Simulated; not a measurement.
# WH₃ (quartet): wave-function methods side by side at a displaced geometry (v1), def2-SVP, part 2 of 2

Gaussian basis; def2-SVP, core rule «outside noble gas», up to 4 orbitals frozen. Earlier steps stand in the parts before.

## (7) CCSDT(Q) on UHF

Contents of in.yaml:

```yaml
crystal:
  periodic: [false, false, false]
  atoms:
    - {symbol: W, position_ang: [0.000069, -0.000022, -0.007369]}
    - {symbol: H, position_ang: [1.638159, -0.001991, 0.470379]}
    - {symbol: H, position_ang: [-0.787200, 1.454733, 0.425166]}
    - {symbol: H, position_ang: [-0.863499, -1.448743, 0.448566]}
basis:
  gaussian: {orbitals: def2-SVP}
magnetization: {spin_polarized: true, initial_magnetization: 3}
correlation: {method: ccsdt_q, electrons: outside_noble_gas}
```

Run with:

```bash
$ dft run in.yaml --threads 1 --pin off --events-out ev --progress --plain --max-ram 2393MiB
```

The program printed:

```text
Functional definition: HF
  name "HF"
  cite "Fock, Z. Phys. 61, 126 (1930) doi:10.1007/BF01340294"
  parent pbe
  exchange = exact_x
  correlation = 0
876 factors; integrals over basis functions are off by at most 2.0e-7 eV
mean field evaluation 1: about -1850.1865 eV, gradient 1.1e1 eV
mean field evaluation 2: about -1850.1909 eV, gradient 1.1e1 eV
mean field evaluation 4: about -1851.3078 eV, gradient 2.0e0 eV
mean field evaluation 8: about -1851.4317 eV, gradient 9.2e-2 eV
mean field evaluation 16: about -1851.3035 eV, gradient 2.0e0 eV
mean field evaluation 32: about -1847.3328 eV, gradient 5.4e-1 eV
mean field evaluation 64: about -1849.4744 eV, gradient 2.1e-3 eV
mean field -1851.43192555 eV, -68.0388683183 hartree, gradient 2.5e-6 eV, S^2 3.822790; 2 other end points of the search recorded, 0 dependent functions left out
determinant -1851.43192555 eV, -68.0388683183 hartree, with singles and doubles -1855.76204209 eV, -68.1979971660 hartree
determinant -1849.47442034 eV, -67.9669313286 hartree, with singles and doubles -1853.73567862 eV, -68.1235296822 hartree
4 core orbitals not correlated: weight in the atoms' cores, before any rotation towards them, 0.999 or more for the frozen orbitals, at most 0.001 for the correlated occupied ones
reference -1851.43192555 eV, -68.0388683183 hartree; 6, 3 occupied and 37, 40 virtual orbitals, 876 factors
second order -3.56857443 eV of doubles, -0.00000000 eV of singles
cycle   1  -4.01385912 eV  change   -4.5e-1 eV  update   8.5e-2
cycle   2  -4.31988834 eV  change   -3.1e-1 eV  update   4.0e-2
cycle   3  -4.45862273 eV  change   -1.4e-1 eV  update   2.6e-2
cycle   4  -4.46168339 eV  change   -3.1e-3 eV  update   1.1e-2
cycle   5  -4.46605310 eV  change   -4.4e-3 eV  update   5.1e-3
cycle   6  -4.47023859 eV  change   -4.2e-3 eV  update   3.2e-3
cycle   7  -4.47194606 eV  change   -1.7e-3 eV  update   1.7e-3
cycle   8  -4.47378599 eV  change   -1.8e-3 eV  update   9.6e-4
cycle   9  -4.47379297 eV  change   -7.0e-6 eV  update   4.1e-4
cycle  10  -4.47358358 eV  change    2.1e-4 eV  update   1.8e-4
cycle  11  -4.47365207 eV  change   -6.8e-5 eV  update   7.8e-5
cycle  12  -4.47366547 eV  change   -1.3e-5 eV  update   3.8e-5
cycle  13  -4.47369676 eV  change   -3.1e-5 eV  update   1.8e-5
cycle  14  -4.47368966 eV  change    7.1e-6 eV  update   1.0e-5
cycle  15  -4.47367949 eV  change    1.0e-5 eV  update   5.5e-6
cycle  16  -4.47367822 eV  change    1.3e-6 eV  update   2.7e-6
cycle  17  -4.47368030 eV  change   -2.1e-6 eV  update   1.4e-6
cycle  18  -4.47368112 eV  change   -8.2e-7 eV  update   7.3e-7
perturbative correction -0.00380446 eV, -0.0001398114 hartree
Total energy: -1855.90941113 eV, -68.2034128785 hartree
```

Wall time 77 s (1 thread of Intel Xeon at 2.50GHz, shared host); peak memory 0.35 GiB.

From the report: ⟨S²⟩ of the determinant 3.823 (pure quartet: 3.75); correlation -4.4775 eV; T1 0.035; largest double amplitude 0.03.

## (8) CASSCF and MRCISD+Q, 9 electrons in 9 orbitals

in.yaml: that of step 7 with these lines changed.

```diff
@@ -9,3 +9,3 @@
   gaussian: {orbitals: def2-SVP}
-magnetization: {spin_polarized: true, initial_magnetization: 3}
-correlation: {method: ccsdt_q, electrons: outside_noble_gas}
+magnetization: {spin_polarized: false, initial_magnetization: 3}
+correlation: {method: fic_mrcisd_q, electrons: outside_noble_gas, active_space: {window: {electrons: 9, orbitals: 9}, shells: [{species: H, l: s, shell: 1}, {species: W, l: s, shell: 6}, {species: W, l: d, shell: 5}]}}
```

Same command.

The program printed:

```text
Functional definition: HF
  name "HF"
  cite "Fock, Z. Phys. 61, 126 (1930) doi:10.1007/BF01340294"
  parent pbe
  exchange = exact_x
  correlation = 0
876 factors; integrals over basis functions are off by at most 2.0e-7 eV
mean field evaluation 1: about -1849.9703 eV, gradient 1.2e1 eV
mean field evaluation 2: about -1849.9748 eV, gradient 1.2e1 eV
mean field evaluation 4: about -1851.1471 eV, gradient 1.7e0 eV
mean field evaluation 8: about -1851.1888 eV, gradient 8.5e-2 eV
mean field -1851.18913423 eV, -68.0299459020 hartree, gradient 1.7e-6 eV, S^2 3.750000; 0 other end points of the search recorded, 0 dependent functions left out
reference -1851.18913423 eV, -68.0299459020 hartree; 10, 7 occupied and 37, 40 virtual orbitals, 876 factors
state -1852.73753583 eV, -68.0868486112 hartree
contracted CI cycle   1: correlation 0.00000000 eV, 0.0000000000 hartree, residual 1.37e1 eV
contracted CI cycle   2: correlation -2.78210566 eV, -0.1022404970 hartree, residual 2.51e0 eV
contracted CI cycle   3: correlation -2.89110793 eV, -0.1062462568 hartree, residual 6.21e-1 eV
contracted CI cycle   4: correlation -2.89912525 eV, -0.1065408878 hartree, residual 1.77e-1 eV
contracted CI cycle   5: correlation -2.89976748 eV, -0.1065644894 hartree, residual 5.83e-2 eV
contracted CI cycle   6: correlation -2.89984255 eV, -0.1065672482 hartree, residual 1.92e-2 eV
contracted CI cycle   7: correlation -2.89985018 eV, -0.1065675287 hartree, residual 6.26e-3 eV
contracted CI cycle   8: correlation -2.89985099 eV, -0.1065675582 hartree, residual 2.09e-3 eV
contracted CI cycle   9: correlation -2.89985107 eV, -0.1065675614 hartree, residual 6.90e-4 eV
state -1852.73753583 eV, -68.0868486112 hartree; corrected -1855.79988838 eV, -68.1993879915 hartree
Total energy: -1855.79988838 eV, -68.1993879915 hartree
Checks for a lower state left out: starts, orbital_swaps
```

Run time: 20 s. Hardware: 1 thread of Intel Xeon at 2.50GHz, shared host; peak memory 0.5 GiB.

From the report: 7,056 determinants; active occupations 1.97, 1.96, 1.96, 1.00, 1.00, 1.00, 0.04, 0.04, 0.03.

## (9) CASSCF and NEVPT2, 9 electrons in 9 orbitals

Contents of in.yaml:

```yaml
crystal:
  periodic: [false, false, false]
  atoms:
    - {symbol: W, position_ang: [0.000069, -0.000022, -0.007369]}
    - {symbol: H, position_ang: [1.638159, -0.001991, 0.470379]}
    - {symbol: H, position_ang: [-0.787200, 1.454733, 0.425166]}
    - {symbol: H, position_ang: [-0.863499, -1.448743, 0.448566]}
basis:
  gaussian: {orbitals: def2-SVP}
magnetization: {spin_polarized: false, initial_magnetization: 3}
correlation: {method: sc_nevpt2, electrons: outside_noble_gas, active_space: {window: {electrons: 9, orbitals: 9}, shells: [{species: H, l: s, shell: 1}, {species: W, l: s, shell: 6}, {species: W, l: d, shell: 5}]}}
```

The command is unchanged.

The program printed:

```text
Functional definition: HF
  name "HF"
  cite "Fock, Z. Phys. 61, 126 (1930) doi:10.1007/BF01340294"
  parent pbe
  exchange = exact_x
  correlation = 0
876 factors; integrals over basis functions are off by at most 2.0e-7 eV
mean field evaluation 1: about -1849.9703 eV, gradient 1.2e1 eV
mean field evaluation 2: about -1849.9748 eV, gradient 1.2e1 eV
mean field evaluation 4: about -1851.1471 eV, gradient 1.7e0 eV
mean field evaluation 8: about -1851.1888 eV, gradient 8.5e-2 eV
mean field -1851.18913423 eV, -68.0299459020 hartree, gradient 1.7e-6 eV, S^2 3.750000; 0 other end points of the search recorded, 0 dependent functions left out
reference -1851.18913423 eV, -68.0299459020 hartree; 10, 7 occupied and 37, 40 virtual orbitals, 876 factors
state -1852.73753583 eV, -68.0868486112 hartree
state -1852.73753583 eV, -68.0868486112 hartree; corrected -1855.00595053 eV, -68.1702113137 hartree
Total energy: -1855.00595053 eV, -68.1702113137 hartree
Checks for a lower state left out: starts, orbital_swaps
```

Wall time 9 s (1 thread of Intel Xeon at 2.50GHz, shared host).

From the report: 7,056 determinants; active occupations 1.97, 1.96, 1.96, 1.00, 1.00, 1.00, 0.04, 0.04, 0.03.

## (10) Natural occupations

Natural occupations of the CASSCF valence state about the gap (report; correlated orbitals 1 to 9): 1.972, 1.959, 1.958, 1.000, 1.000, 0.999, 0.040, 0.039, 0.033. The count of effectively unpaired electrons, Σ n²(2 − n)², is 3.03; a single determinant of this spin has 3.

## (11) Misses and costs

No level here is safe as a reference; RCCSDT(Q) serves as a yardstick only. Rows without a time come out of other runs: HF, MP2 and CCSD of CCSD(T), CCSDT of CCSDT(Q), CASSCF and MRCISD of the multireference runs.

Differences are taken before rounding.

```
          method  energy from the lowest RHF (meV)  from RCCSDT(Q) (meV)   time
             RHF                               0.0               +4640.9       
             UHF                            -242.8               +4398.1       
            RMP2                           -3700.1                +940.8       
            UMP2                           -3811.4                +829.6       
            CISD                           -4193.9                +447.0   16 s
           RCCSD                           -4495.4                +145.5       
           UCCSD                           -4575.4                 +65.6       
        RCCSD(T)                           -4613.7                 +27.2  6.5 s
        UCCSD(T)                           -4691.3                 -50.4    6 s
          RCCSDT                           -4637.8                  +3.1       
          UCCSDT                           -4716.5                 -75.6       
       RCCSDT(Q)                           -4640.9                     0   81 s
       UCCSDT(Q)                           -4720.3                 -79.4   77 s
  CASSCF valence                           -1548.4               +3092.5       
  NEVPT2 valence                           -3816.8                +824.1    9 s
  MRCISD valence                           -4448.3                +192.6       
MRCISD+Q valence                           -4610.8                 +30.1   20 s
```

Among the levels timed on like hardware and quicker than the yardstick, those that no quicker one beats, quickest first: UCCSD(T) (6 s, -50.4 meV); RCCSD(T) (6.5 s, +27.2 meV).

## (12) What came out

The summary covers parts 1 to 2.

| quantity | value |
| --- | --- |
| RCCSDT(Q) below the RHF energy | -4.6409 eV |
| RMP2 from RCCSDT(Q) | +940.8 meV |
| UMP2 from RCCSDT(Q) | +829.6 meV |
| RCCSD from RCCSDT(Q) | +145.5 meV |
| RCCSD(T) from RCCSDT(Q) | +27.2 meV |
| UCCSD(T) from RCCSDT(Q) | -50.4 meV |
| UCCSDT(Q) from RCCSDT(Q) | -79.4 meV |
| NEVPT2 valence from RCCSDT(Q) | +824.1 meV |
| MRCISD+Q valence from RCCSDT(Q) | +30.1 meV |
| T1 diagnostic | 0.042 |
| effectively unpaired electrons | 3.03 |

In words: RCCSD(T) lands +27.2 meV from the yardstick (0.6 % of the correlation energy). CCSD(T) misses by +27.2 meV on the restricted determinant and by -50.4 meV on the unrestricted one; the two need not hold the same state or core. The occupations are near whole numbers, but T1 = 0.042 shows that the orbitals relax strongly.
